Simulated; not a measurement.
# C4H10O3: single points with varied inputs

Aim: run C4H10O3 under a spread of inputs, and see what each costs and gives.

Method: the settings change from run to run; program: unnamed code, Gaussian basis.

## (1) The molecule

The geometry comes from an earlier relaxation with PBE0-D4 in a triple-zeta def2 set; it is a stationary point, not always the lowest conformer.

SMILES `COC(OC)OC`, 17 atoms, charge 0, spin multiplicity 1.

Atoms are counted from 1 here; the program's logs count them from 0.

Bond lengths: C1–O2 1.409 Å, C1–H8 1.098 Å, C1–H9 1.089 Å, C1–H10 1.093 Å, O2–C3 1.377 Å, C3–O4 1.375 Å, C3–O6 1.397 Å, C3–H11 1.104 Å, O4–C5 1.418 Å, C5–H12 1.093 Å, C5–H13 1.092 Å, C5–H14 1.089 Å, O6–C7 1.408 Å, C7–H15 1.089 Å, C7–H16 1.095 Å, C7–H17 1.098 Å. Angles: O2–C1–H8 111.0°, O2–C1–H9 106.8°, O2–C1–H10 111.6°, H8–C1–H9 108.9°, H8–C1–H10 109.0°, H9–C1–H10 109.6°, C1–O2–C3 113.9°, O2–C3–O4 109.7°, O2–C3–O6 107.8°, O2–C3–H11 111.4°, O4–C3–O6 113.0°, O4–C3–H11 105.6°, O6–C3–H11 109.5°, C3–O4–C5 115.0°, O4–C5–H12 111.3°, O4–C5–H13 111.1°, O4–C5–H14 106.1°, H12–C5–H13 109.2° and more.

## (2) B97M-V/x2c-TZVPPall

Set apart from the defaults: atoms shaken by 0.03 Å.

File in.yaml:

```yaml
crystal:
  periodic: [false, false, false]
  atoms:
    - {symbol: C, position_ang: [1.277885, 1.002019, 1.799203]}
    - {symbol: O, position_ang: [1.288880, 0.352271, 0.543502]}
    - {symbol: C, position_ang: [0.216639, -0.453273, 0.202864]}
    - {symbol: O, position_ang: [0.479137, -1.135893, -0.943437]}
    - {symbol: C, position_ang: [0.754526, -0.348274, -2.094422]}
    - {symbol: O, position_ang: [-0.894740, 0.424521, 0.179834]}
    - {symbol: C, position_ang: [-2.123188, -0.327373, 0.037387]}
    - {symbol: H, position_ang: [1.073865, 0.287421, 2.591370]}
    - {symbol: H, position_ang: [2.193458, 1.482114, 1.910741]}
    - {symbol: H, position_ang: [0.468282, 1.701773, 1.767670]}
    - {symbol: H, position_ang: [0.019187, -1.073442, 0.996292]}
    - {symbol: H, position_ang: [0.059670, 0.466477, -2.162022]}
    - {symbol: H, position_ang: [1.744767, 0.138937, -1.993401]}
    - {symbol: H, position_ang: [0.793941, -1.069685, -2.918434]}
    - {symbol: H, position_ang: [-2.907508, 0.424881, 0.070276]}
    - {symbol: H, position_ang: [-2.153890, -0.899307, -0.837351]}
    - {symbol: H, position_ang: [-2.249892, -0.983638, 0.945159]}
basis:
  gaussian: {orbitals: x2c-TZVPPall}
hamiltonian: {xc: {name: B97M-V}}
output: {forces: true}
```

The run is started by

```
$ dft run in.yaml --threads 2 --pin off --events-out ev --progress --plain --max-ram 32768MiB --backend cuda --devices 0, --max-vram 18GiB
```

Standard output:

```text
Functional definition: B97M-V
  name "B97M-V"
  cite "Mardirossian & Head-Gordon, J. Chem. Phys. 142, 074111 (2015) doi:10.1063/1.4907719"
  cite "Becke, J. Chem. Phys. 107, 8554 (1997) doi:10.1063/1.475007"
  cite "Vydrov & Van Voorhis, J. Chem. Phys. 133, 244103 (2010) doi:10.1063/1.3521275"
  # Of w^i u^j: cxij and so on, Table III.
  parameter cx00 = 1.000
  parameter cx01 = 1.308
  parameter cx02 = 1.901
  parameter cx10 = 0.416
  parameter cx11 = 3.070
  parameter css00 = 1.000
  parameter css02 = -1.855
  parameter css10 = -5.668
  parameter css32 = -20.497
  parameter css42 = -20.364
  parameter cos00 = 1.000
  parameter cos01 = 1.573
  parameter cos03 = -6.298
  parameter cos10 = 2.535
  parameter cos32 = -6.427
  parameter b = 6.0
  parameter c = 0.01
  gx(w, u) = cx00 + cx01*u + cx02*u^2 + (cx10 + cx11*u)*w
  gss(w, u) = css00 + css02*u^2 + css10*w + (css32*w^3 + css42*w^4)*u^2
  gos(w, u) = cos00 + cos01*u + cos03*u^3 + cos10*w + cos32*w^3*u^2
  exchange = spin_sum(e_x_unif_s*gx(b97_w, b97_u_x))
  correlation = spin_sum(e_c_pw_mod_same_spin*gss(b97_w, b97_u_same))
      + integral(e_c_pw_mod_opposite_spin*gos(b97_w_opposite, b97_u_opposite)) + vv10(b, c)
1763 factors; their error is unknown
mean field evaluation 1: about -10448.4742 eV, gradient 7.2e1 eV
mean field evaluation 2: about -10440.6115 eV, gradient 9.4e1 eV
mean field evaluation 4: about -10459.3363 eV, gradient 5.3e0 eV
mean field evaluation 8: about -10459.4109 eV, gradient 3.6e-1 eV
mean field evaluation 16: about -10459.3622 eV, gradient 1.3e-2 eV
mean field -10459.36218702 eV, -384.3744707626 hartree, gradient 4.5e-5 eV, S^2 0.000000; 0 other end points of the search recorded, 0 dependent functions left out
the calculation of the forces begins
reference -10459.36225796 eV, -384.3744733696 hartree; 29, 29 occupied and 328, 328 virtual orbitals, 1763 factors
Total energy: -10459.36225796 eV, -384.3744733696 hartree
Relativity: scalar
Atom 0 at     1.277885     1.002019     1.799203 Å, force    -2.139399    -1.188397    -0.838596 eV/Å
Atom 1 at     1.288880     0.352271     0.543502 Å, force     1.237393    -0.214589    -0.952885 eV/Å
Atom 2 at     0.216639    -0.453273     0.202864 Å, force     0.405638     2.932383    -0.131869 eV/Å
Atom 3 at     0.479137    -1.135893    -0.943437 Å, force    -0.339270    -0.296068     0.340908 eV/Å
Atom 4 at     0.754526    -0.348274    -2.094422 Å, force     1.415575     0.053791     0.415470 eV/Å
Atom 5 at    -0.894740     0.424521     0.179834 Å, force    -0.781196    -0.821902    -1.119298 eV/Å
Atom 6 at    -2.123188    -0.327373     0.037387 Å, force     0.444623     1.202735     2.688500 eV/Å
Atom 7 at     1.073865     0.287421     2.591370 Å, force     0.208982    -0.062736     0.252282 eV/Å
Atom 8 at     2.193458     1.482114     1.910741 Å, force     1.409188     0.600526     0.236585 eV/Å
Atom 9 at     0.468282     1.701773     1.767670 Å, force    -0.273502     0.620479     0.405315 eV/Å
Atom 10 at     0.019187    -1.073442     0.996292 Å, force    -0.297731    -2.478993     1.525848 eV/Å
Atom 11 at     0.059670     0.466477    -2.162022 Å, force    -0.605409     0.008520    -0.516650 eV/Å
Atom 12 at     1.744767     0.138937    -1.993401 Å, force    -0.423037    -0.454810    -0.094274 eV/Å
Atom 13 at     0.793941    -1.069685    -2.918434 Å, force    -0.347881     0.657419     0.191671 eV/Å
Atom 14 at    -2.907508     0.424881     0.070276 Å, force     0.013975    -0.251465    -0.191498 eV/Å
Atom 15 at    -2.153890    -0.899307    -0.837351 Å, force     0.004130    -0.742547    -1.247479 eV/Å
Atom 16 at    -2.249892    -0.983638     0.945159 Å, force     0.067921     0.435655    -0.964031 eV/Å
Dipole moment:    -0.192118     0.024576     0.072445 e Å
```

Run time: 9 s. Hardware: 1 × H100 (card shared with other runs) with 2 threads of AMD EPYC 7R13, shared host; peak host memory 0.97 GiB.

Largest force 2.979 eV/Å, dipole 0.99 D.

## (3) wB97X-V/6-31++G**

Set apart from the defaults: finite nuclei.

File in.yaml:

```yaml
crystal:
  periodic: [false, false, false]
  atoms:
    - {symbol: C, position_ang: [1.250334, 0.997821, 1.767044]}
    - {symbol: O, position_ang: [1.316087, 0.359832, 0.512711]}
    - {symbol: C, position_ang: [0.219973, -0.422903, 0.225480]}
    - {symbol: O, position_ang: [0.452853, -1.141276, -0.923030]}
    - {symbol: C, position_ang: [0.764249, -0.360611, -2.064969]}
    - {symbol: O, position_ang: [-0.891552, 0.417422, 0.128244]}
    - {symbol: C, position_ang: [-2.111146, -0.281443, 0.051000]}
    - {symbol: H, position_ang: [1.075980, 0.269086, 2.569650]}
    - {symbol: H, position_ang: [2.215896, 1.475545, 1.928258]}
    - {symbol: H, position_ang: [0.459387, 1.751415, 1.793555]}
    - {symbol: H, position_ang: [0.044640, -1.174818, 1.014908]}
    - {symbol: H, position_ang: [0.012083, 0.414627, -2.233157]}
    - {symbol: H, position_ang: [1.745742, 0.107692, -1.965523]}
    - {symbol: H, position_ang: [0.772145, -1.048858, -2.908997]}
    - {symbol: H, position_ang: [-2.906586, 0.462910, 0.056561]}
    - {symbol: H, position_ang: [-2.178286, -0.877539, -0.864529]}
    - {symbol: H, position_ang: [-2.241820, -0.948903, 0.912804]}
basis:
  gaussian: {orbitals: "6-31++G**", nuclear_model: gaussian}
hamiltonian: {xc: {name: wB97X-V}}
output: {forces: true}
```

The run is started by

```
$ dft run in.yaml --threads 2 --pin off --events-out ev --progress --plain --max-ram 32768MiB --backend cpu
```

Standard output:

```text
Functional definition: wB97X-V
  name "wB97X-V"
  cite "Mardirossian & Head-Gordon, Phys. Chem. Chem. Phys. 16, 9904 (2014) doi:10.1039/C3CP54374A"
  cite "Becke, J. Chem. Phys. 107, 8554 (1997) doi:10.1063/1.475007"
  cite "Vydrov & Van Voorhis, J. Chem. Phys. 133, 244103 (2010) doi:10.1063/1.3521275"
  parameter omega = 0.3/bohr
  parameter cx = 0.167
  parameter cx1 = 0.603
  parameter cx2 = 1.194
  parameter css0 = 0.556
  parameter css1 = -0.257
  parameter cos0 = 1.219
  parameter cos1 = -1.850
  parameter b = 6.0
  parameter c = 0.01
  exchange = spin_sum(e_x_unif_sr(omega)*poly(b97_u_x, 1 - cx, cx1, cx2)) + cx*exact_x_sr(omega) + exact_x_lr(omega)
  correlation = spin_sum(e_c_pw_same_spin*poly(b97_u_same, css0, css1))
      + integral(e_c_pw_opposite_spin*poly(b97_u_opposite, cos0, cos1)) + vv10(b, c)
1741 factors; integrals over basis functions are off by at most 1.1e-3 eV
468 factors; integrals over basis functions are off by at most 8.6e-6 eV
mean field evaluation 1: about -10442.5282 eV, gradient 5.5e1 eV
mean field evaluation 2: about -10444.8185 eV, gradient 4.8e1 eV
mean field evaluation 4: about -10448.6388 eV, gradient 1.9e0 eV
mean field evaluation 8: about -10448.9141 eV, gradient 1.2e-1 eV
mean field evaluation 16: about -10448.9141 eV, gradient 1.6e-4 eV
mean field -10448.91411372 eV, -383.9905111508 hartree, gradient 1.0e-5 eV, S^2 0.000000; 0 other end points of the search recorded, 0 dependent functions left out
the calculation of the forces begins
reference -10448.91410886 eV, -383.9905109721 hartree; 29, 29 occupied and 164, 164 virtual orbitals, 1741 factors
Total energy: -10448.91410886 eV, -383.9905109721 hartree
Atom 0 at     1.250334     0.997821     1.767044 Å, force    -0.009047     0.176643     0.314548 eV/Å
Atom 1 at     1.316087     0.359832     0.512711 Å, force     0.340596     0.055463    -0.273410 eV/Å
Atom 2 at     0.219973    -0.422903     0.225480 Å, force    -0.050829    -0.222952     0.270766 eV/Å
Atom 3 at     0.452853    -1.141276    -0.923030 Å, force    -0.048720    -0.404411    -0.068859 eV/Å
Atom 4 at     0.764249    -0.360611    -2.064969 Å, force     0.081403     0.171451    -0.272384 eV/Å
Atom 5 at    -0.891552     0.417422     0.128244 Å, force     0.068261     0.411164    -0.006575 eV/Å
Atom 6 at    -2.111146    -0.281443     0.051000 Å, force    -0.320773    -0.168845    -0.028823 eV/Å
Atom 7 at     1.075980     0.269086     2.569650 Å, force    -0.012864    -0.094137     0.078035 eV/Å
Atom 8 at     2.215896     1.475545     1.928258 Å, force     0.117139     0.046877     0.003671 eV/Å
Atom 9 at     0.459387     1.751415     1.793555 Å, force    -0.096550     0.084061    -0.023664 eV/Å
Atom 10 at     0.044640    -1.174818     1.014908 Å, force    -0.007165    -0.063616     0.074120 eV/Å
Atom 11 at     0.012083     0.414627    -2.233157 Å, force    -0.107960     0.086489    -0.001589 eV/Å
Atom 12 at     1.745742     0.107692    -1.965523 Å, force     0.119306     0.044283     0.037885 eV/Å
Atom 13 at     0.772145    -1.048858    -2.908997 Å, force    -0.001129    -0.096441    -0.091698 eV/Å
Atom 14 at    -2.906586     0.462910     0.056561 Å, force    -0.080360     0.099069     0.002006 eV/Å
Atom 15 at    -2.178286    -0.877539    -0.864529 Å, force     0.013334    -0.059855    -0.117234 eV/Å
Atom 16 at    -2.241820    -0.948903     0.912804 Å, force    -0.004641    -0.065241     0.103206 eV/Å
Dipole moment:    -0.241050     0.061957     0.156885 e Å
```

It took 16 s on 2 threads of AMD EPYC 7R13, shared host.

Largest force 0.440 eV/Å, dipole 1.41 D.

## (4) r2SCANh/cc-pVDZ

Set apart from the defaults: atoms shaken by 0.15 Å, a grid of angular degree 23, D4 dispersion, high accuracy.

File in.yaml:

```yaml
crystal:
  periodic: [false, false, false]
  atoms:
    - {symbol: C, position_ang: [1.334940, 1.062014, 1.718252]}
    - {symbol: O, position_ang: [1.264785, 0.370818, 0.338362]}
    - {symbol: C, position_ang: [0.141932, -0.480341, 0.104245]}
    - {symbol: O, position_ang: [0.437509, -1.434192, -0.994858]}
    - {symbol: C, position_ang: [0.777100, -0.226516, -2.220226]}
    - {symbol: O, position_ang: [-0.960108, 0.245798, -0.032862]}
    - {symbol: C, position_ang: [-1.943253, -0.370639, -0.012250]}
    - {symbol: H, position_ang: [1.369102, 0.382778, 3.010202]}
    - {symbol: H, position_ang: [2.190649, 1.580190, 1.793230]}
    - {symbol: H, position_ang: [0.314968, 1.937216, 1.572369]}
    - {symbol: H, position_ang: [0.027577, -1.195035, 0.934696]}
    - {symbol: H, position_ang: [0.019601, 0.549503, -2.296819]}
    - {symbol: H, position_ang: [1.752940, 0.074971, -1.780299]}
    - {symbol: H, position_ang: [0.960152, -0.932785, -2.782175]}
    - {symbol: H, position_ang: [-2.999972, 0.451809, -0.050886]}
    - {symbol: H, position_ang: [-2.379520, -0.893912, -0.869726]}
    - {symbol: H, position_ang: [-2.393016, -0.809773, 1.012144]}
basis:
  gaussian: {orbitals: cc-pVDZ, final_grid: {core_spheres: 8, valence_spheres: 7, degree: 23}}
hamiltonian: {xc: {name: r2SCANh}, dispersion: d4}
accuracy: high
output: {forces: true}
```

The command is unchanged.

Standard output:

```text
Functional definition: r2SCANh
  name "r2SCANh"
  cite "Bursch, Neugebauer, Ehlert & Grimme, J. Chem. Phys. 156, 134105 (2022) doi:10.1063/5.0086040"
  cite "Furness, Kaplan, Ning, Perdew & Sun, J. Phys. Chem. Lett. 11, 8208 (2020) doi:10.1021/acs.jpclett.0c02405"
  cite "Furness, Kaplan, Ning, Perdew & Sun, J. Phys. Chem. Lett. 11, 9248 (2020) doi:10.1021/acs.jpclett.0c03077"
  parent r2scan
  parameter a = 0.1
  parameter k0 = 0.174
  parameter k1 = 0.065
  parameter a1 = 4.9479
  exchange = (1 - a)*r2scan_x(k0 = k0, k1 = k1, a1 = a1) + a*exact_x
  correlation = r2scan_c
3675 factors; integrals over basis functions are off by at most 8.3e-9 eV
mean field evaluation 1: about -10430.4899 eV, gradient 5.7e1 eV
mean field evaluation 2: about -10425.9850 eV, gradient 7.2e1 eV
mean field evaluation 4: about -10437.6826 eV, gradient 3.9e0 eV
mean field evaluation 8: about -10437.8940 eV, gradient 3.3e-1 eV
mean field evaluation 16: about -10437.8942 eV, gradient 1.7e-4 eV
mean field -10437.89421527 eV, -383.5855373525 hartree, gradient 4.1e-8 eV, S^2 0.000000; 0 other end points of the search recorded, 0 dependent functions left out
the calculation of the forces begins
reference -10437.89421580 eV, -383.5855373719 hartree; 29, 29 occupied and 119, 119 virtual orbitals, 3675 factors
Total energy: -10437.99260605 eV, -383.5891531467 hartree
Atom 0 at     1.334940     1.062014     1.718252 Å, force    -7.299030    -1.683205    -0.054650 eV/Å
Atom 1 at     1.264785     0.370818     0.338362 Å, force     0.065860     0.081186     2.577251 eV/Å
Atom 2 at     0.141932    -0.480341     0.104245 Å, force     4.516574    -3.689517     0.740333 eV/Å
Atom 3 at     0.437509    -1.434192    -0.994858 Å, force    -0.652270     5.972941    -0.085780 eV/Å
Atom 4 at     0.777100    -0.226516    -2.220226 Å, force    -0.084702     3.719176     8.933683 eV/Å
Atom 5 at    -0.960108     0.245798    -0.032862 Å, force    12.131651     8.943706    -1.031084 eV/Å
Atom 6 at    -1.943253    -0.370639    -0.012250 Å, force   -20.189030    -5.073573     2.046800 eV/Å
Atom 7 at     1.369102     0.382778     3.010202 Å, force    -0.666104     1.433987    -4.320280 eV/Å
Atom 8 at     2.190649     1.580190     1.793230 Å, force     3.684508     2.060199    -0.447385 eV/Å
Atom 9 at     0.314968     1.937216     1.572369 Å, force     3.112864    -2.776837     1.276463 eV/Å
Atom 10 at     0.027577    -1.195035     0.934696 Å, force    -0.125388     0.090940     0.438325 eV/Å
Atom 11 at     0.019601     0.549503    -2.296819 Å, force    -0.214358    -0.352209    -0.172257 eV/Å
Atom 12 at     1.752940     0.074971    -1.780299 Å, force    -0.744979     0.567179    -0.484031 eV/Å
Atom 13 at     0.960152    -0.932785    -2.782175 Å, force     1.292148    -6.828046    -7.577465 eV/Å
Atom 14 at    -2.999972     0.451809    -0.050886 Å, force     2.565654    -1.364216     0.130523 eV/Å
Atom 15 at    -2.379520    -0.893912    -0.869726 Å, force     0.971385    -1.083803    -0.351112 eV/Å
Atom 16 at    -2.393016    -0.809773     1.012144 Å, force     1.635218    -0.017908    -1.619333 eV/Å
Dipole moment:     0.106675     0.330277     0.066616 e Å
```

Run time: 11 s. Hardware: 2 threads of AMD EPYC 7R13, shared host.

Largest force 20.917 eV/Å, dipole 1.70 D.

## (5) PBEsol/def2-mTZVP

Options: charge +1, multiplicity 2, D3(BJ) dispersion.

File in.yaml:

```yaml
crystal:
  periodic: [false, false, false]
  atoms:
    - {symbol: C, position_ang: [1.250334, 0.997821, 1.767044]}
    - {symbol: O, position_ang: [1.316087, 0.359832, 0.512711]}
    - {symbol: C, position_ang: [0.219973, -0.422903, 0.225480]}
    - {symbol: O, position_ang: [0.452853, -1.141276, -0.923030]}
    - {symbol: C, position_ang: [0.764249, -0.360611, -2.064969]}
    - {symbol: O, position_ang: [-0.891552, 0.417422, 0.128244]}
    - {symbol: C, position_ang: [-2.111146, -0.281443, 0.051000]}
    - {symbol: H, position_ang: [1.075980, 0.269086, 2.569650]}
    - {symbol: H, position_ang: [2.215896, 1.475545, 1.928258]}
    - {symbol: H, position_ang: [0.459387, 1.751415, 1.793555]}
    - {symbol: H, position_ang: [0.044640, -1.174818, 1.014908]}
    - {symbol: H, position_ang: [0.012083, 0.414627, -2.233157]}
    - {symbol: H, position_ang: [1.745742, 0.107692, -1.965523]}
    - {symbol: H, position_ang: [0.772145, -1.048858, -2.908997]}
    - {symbol: H, position_ang: [-2.906586, 0.462910, 0.056561]}
    - {symbol: H, position_ang: [-2.178286, -0.877539, -0.864529]}
    - {symbol: H, position_ang: [-2.241820, -0.948903, 0.912804]}
basis:
  gaussian: {orbitals: def2-mTZVP}
total_charge: 1
magnetization: {spin_polarized: true, initial_magnetization: 1}
hamiltonian: {xc: {name: PBEsol}, dispersion: d3bj}
output: {forces: true}
```

Launched as before.

Standard output:

```text
Functional definition: PBEsol
  name "PBEsol"
  cite "Perdew et al., Phys. Rev. Lett. 100, 136406 (2008) doi:10.1103/PhysRevLett.100.136406"
  cite "Perdew, Burke & Ernzerhof, Phys. Rev. Lett. 77, 3865 (1996) doi:10.1103/PhysRevLett.77.3865"
  parent pbesol
  exchange = pbesol_x
  correlation = pbesol_c
1632 factors; their error is unknown
mean field evaluation 1: about -10375.4358 eV, gradient 6.8e1 eV
mean field evaluation 2: about -10346.3726 eV, gradient 1.1e2 eV
mean field evaluation 4: about -10391.0543 eV, gradient 2.7e1 eV
mean field evaluation 8: about -10392.2617 eV, gradient 1.9e1 eV
mean field evaluation 16: about -10394.4926 eV, gradient 4.0e-3 eV
mean field evaluation 32: about -10394.2387 eV, gradient 5.6e-1 eV
mean field -10394.39619086 eV, -381.9870144394 hartree, gradient 2.4e-5 eV, S^2 0.751459; 4 other end points of the search recorded, 0 dependent functions left out
the calculation of the forces begins
reference -10394.39623582 eV, -381.9870160915 hartree; 29, 28 occupied and 149, 150 virtual orbitals, 1632 factors
Total energy: -10394.52248867 eV, -381.9916557982 hartree
Atom 0 at     1.250334     0.997821     1.767044 Å, force     0.508101     0.334664     0.338348 eV/Å
Atom 1 at     1.316087     0.359832     0.512711 Å, force     0.262177    -0.198025    -0.176985 eV/Å
Atom 2 at     0.219973    -0.422903     0.225480 Å, force    -0.305598     0.193252     0.221838 eV/Å
Atom 3 at     0.452853    -1.141276    -0.923030 Å, force     0.460712     0.020879    -0.058605 eV/Å
Atom 4 at     0.764249    -0.360611    -2.064969 Å, force    -0.575992    -0.327055    -0.584765 eV/Å
Atom 5 at    -0.891552     0.417422     0.128244 Å, force     0.299476    -0.190949    -0.513571 eV/Å
Atom 6 at    -2.111146    -0.281443     0.051000 Å, force    -0.734891     0.128162     0.319021 eV/Å
Atom 7 at     1.075980     0.269086     2.569650 Å, force    -0.097935    -0.253259     0.278707 eV/Å
Atom 8 at     2.215896     1.475545     1.928258 Å, force     0.285913     0.069868     0.032803 eV/Å
Atom 9 at     0.459387     1.751415     1.793555 Å, force    -0.321785     0.183893    -0.039812 eV/Å
Atom 10 at     0.044640    -1.174818     1.014908 Å, force    -0.029015    -0.140503     0.312767 eV/Å
Atom 11 at     0.012083     0.414627    -2.233157 Å, force    -0.125810     0.307217    -0.074745 eV/Å
Atom 12 at     1.745742     0.107692    -1.965523 Å, force     0.521662     0.273768     0.269232 eV/Å
Atom 13 at     0.772145    -1.048858    -2.908997 Å, force     0.052636    -0.186965    -0.215113 eV/Å
Atom 14 at    -2.906586     0.462910     0.056561 Å, force    -0.187061     0.211725    -0.015351 eV/Å
Atom 15 at    -2.178286    -0.877539    -0.864529 Å, force     0.025839    -0.190233    -0.313707 eV/Å
Atom 16 at    -2.241820    -0.948903     0.912804 Å, force    -0.038428    -0.236441     0.219938 eV/Å
Dipole moment:    -0.167953     0.038056     0.162790 e Å
```

It took 17 s on 2 threads of AMD EPYC 7R13, shared host.

Largest force 0.884 eV/Å, ⟨S²⟩ 0.751.

## (6) revPBE0/x2c-TZVPPall

Set apart from the defaults: density fitting with def2-universal-jkfit, a grid of angular degree 47, D3(BJ) dispersion, the search for lower states set to light.

Edit in.yaml of step 5 so:

```diff
@@ -21,6 +21,4 @@
 basis:
-  gaussian: {orbitals: def2-mTZVP}
-total_charge: 1
-magnetization: {spin_polarized: true, initial_magnetization: 1}
-hamiltonian: {xc: {name: PBEsol}, dispersion: d3bj}
-output: {forces: true}
+  gaussian: {orbitals: x2c-TZVPPall, fitting: {mean_field: def2-universal-jkfit}, final_grid: {core_spheres: 20, valence_spheres: 16, degree: 47}}
+hamiltonian: {xc: {name: revPBE0}, dispersion: d3bj}
+scf: {lower_state_search: light}
```

The run is started by

```
$ dft run in.yaml --threads 2 --pin off --events-out ev --progress --plain --max-ram 32768MiB --backend cuda --devices 0, --max-vram 18GiB
```

Standard output:

```text
Functional definition: revPBE0
  name "revPBE0"
  cite "Zhang & Yang, Phys. Rev. Lett. 80, 890 (1998) doi:10.1103/PhysRevLett.80.890"
  cite "Adamo & Barone, J. Chem. Phys. 110, 6158 (1999) doi:10.1063/1.478522"
  cite "Perdew, Burke & Ernzerhof, Phys. Rev. Lett. 77, 3865 (1996) doi:10.1103/PhysRevLett.77.3865"
  parameter a = 0.25
  parameter kappa = 1.245
  parameter beta = 0.06672455060314922
  exchange = (1 - a)*pbe_x(kappa = kappa, mu = beta*pi^2/3) + a*exact_x
  correlation = pbe_c(beta = beta)
711 factors; integrals over basis functions are off by at most 9.4e-1 eV
mean field evaluation 1: about -10448.2252 eV, gradient 6.5e1 eV
mean field evaluation 2: about -10446.1705 eV, gradient 7.3e1 eV
mean field evaluation 4: about -10456.6335 eV, gradient 3.2e0 eV
mean field evaluation 8: about -10456.6530 eV, gradient 4.8e-2 eV
mean field evaluation 16: about -10456.6530 eV, gradient 3.4e-5 eV
mean field -10456.65299417 eV, -384.2749097619 hartree, gradient 3.4e-5 eV, S^2 0.000000; 0 other end points of the search recorded, 0 dependent functions left out
reference -10456.65304059 eV, -384.2749114678 hartree; 29, 29 occupied and 328, 328 virtual orbitals, 711 factors
Total energy: -10457.35370304 eV, -384.3006603376 hartree
Relativity: scalar
```

Wall time 5.5 s (1 × H100 (card shared with other runs) with 2 threads of AMD EPYC 7R13, shared host).

(Continued in part 2 of 2.)
